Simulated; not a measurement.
Here is a calculation.

File input.yaml:

```yaml
crystal:
  lattice:
    - [4.423157484, -1.5998334345, 0.0]
    - [4.423157484, 1.5998334345, 0.0]
    - [-3.7122536332, 0.0, 6.4079709839]
  atoms:
    - { symbol: As, position: [0.14904296, 0.14904296, 0.03560684] }
    - { symbol: As, position: [0.85095704, 0.85095704, 0.96439316] }
    - { symbol: As, position: [0.59577277, 0.59577277, 0.3967979] }
    - { symbol: As, position: [0.40422723, 0.40422723, 0.6032021] }
    - { symbol: Cr, position: [0.84562609, 0.84562609, 0.29843162], spin: 3.0 }
    - { symbol: Cr, position: [0.15437391, 0.15437391, 0.70156838], spin: 3.0 }
hamiltonian:
  xc: r2scan
  pseudopotentials: { kind: paw }
magnetization:
  spin_polarized: true
kpoints:
  mp_grid: { grid: [9, 9, 4] }
  band_path:
    path:
      - [[0.5, 0.5, -0.5], [0.0, 0.0, 0.0], [0.0, 0.0, 0.5]]
      - [[0.5, 0.5, 0.0], [0.0, 0.0, 0.0], [0.0, -0.5, 0.0]]
      - [[0.5, 0.0, -0.5], [0.0, 0.0, 0.0], [0.0, -0.5, 0.5]]
      - [[0.5, 0.0, 0.0], [0.0, 0.0, 0.0]]
    npoints: 14
scf:
  occupations: { method: fermi_dirac, width: 0.05 }
  n_extra_bands: 15
output:
  forces: true
  stress: true
  eigenvalues: true
  fatbands: false
```

Potentials or basis: built-in PAW.

The run is started by

```sh
$ dft run input.yaml --threads 2 --pin off --max-ram 5632MiB --backend cpu --events-out ev --progress --plain --runs-dir out
```

Task: Estimate the largest force.

Result: 0.364 eV/Å.

Task: Estimate the pressure.

Result: 4.5 GPa.

Stress tensor (GPa, compression positive):
```
3.03 0.00 0.36
0.00 9.11 0.00
0.36 0.00 1.26
```

Caveat: the magnetic or orbital state may not be the lowest; only a ferromagnetic start was run, and an antiferromagnetic order may lie lower in energy; the PAW data sets come from PBE, with cores solved anew for the run's functional, which leaves a small shift of forces and pressure.

Cost: the r2SCAN band structure behind this (6 atoms in its input) took 8.5 min (wall time) on 2 threads of Arm Neoverse V1, with a peak memory of 3.6 GiB. The host was shared, and the program was a development build.
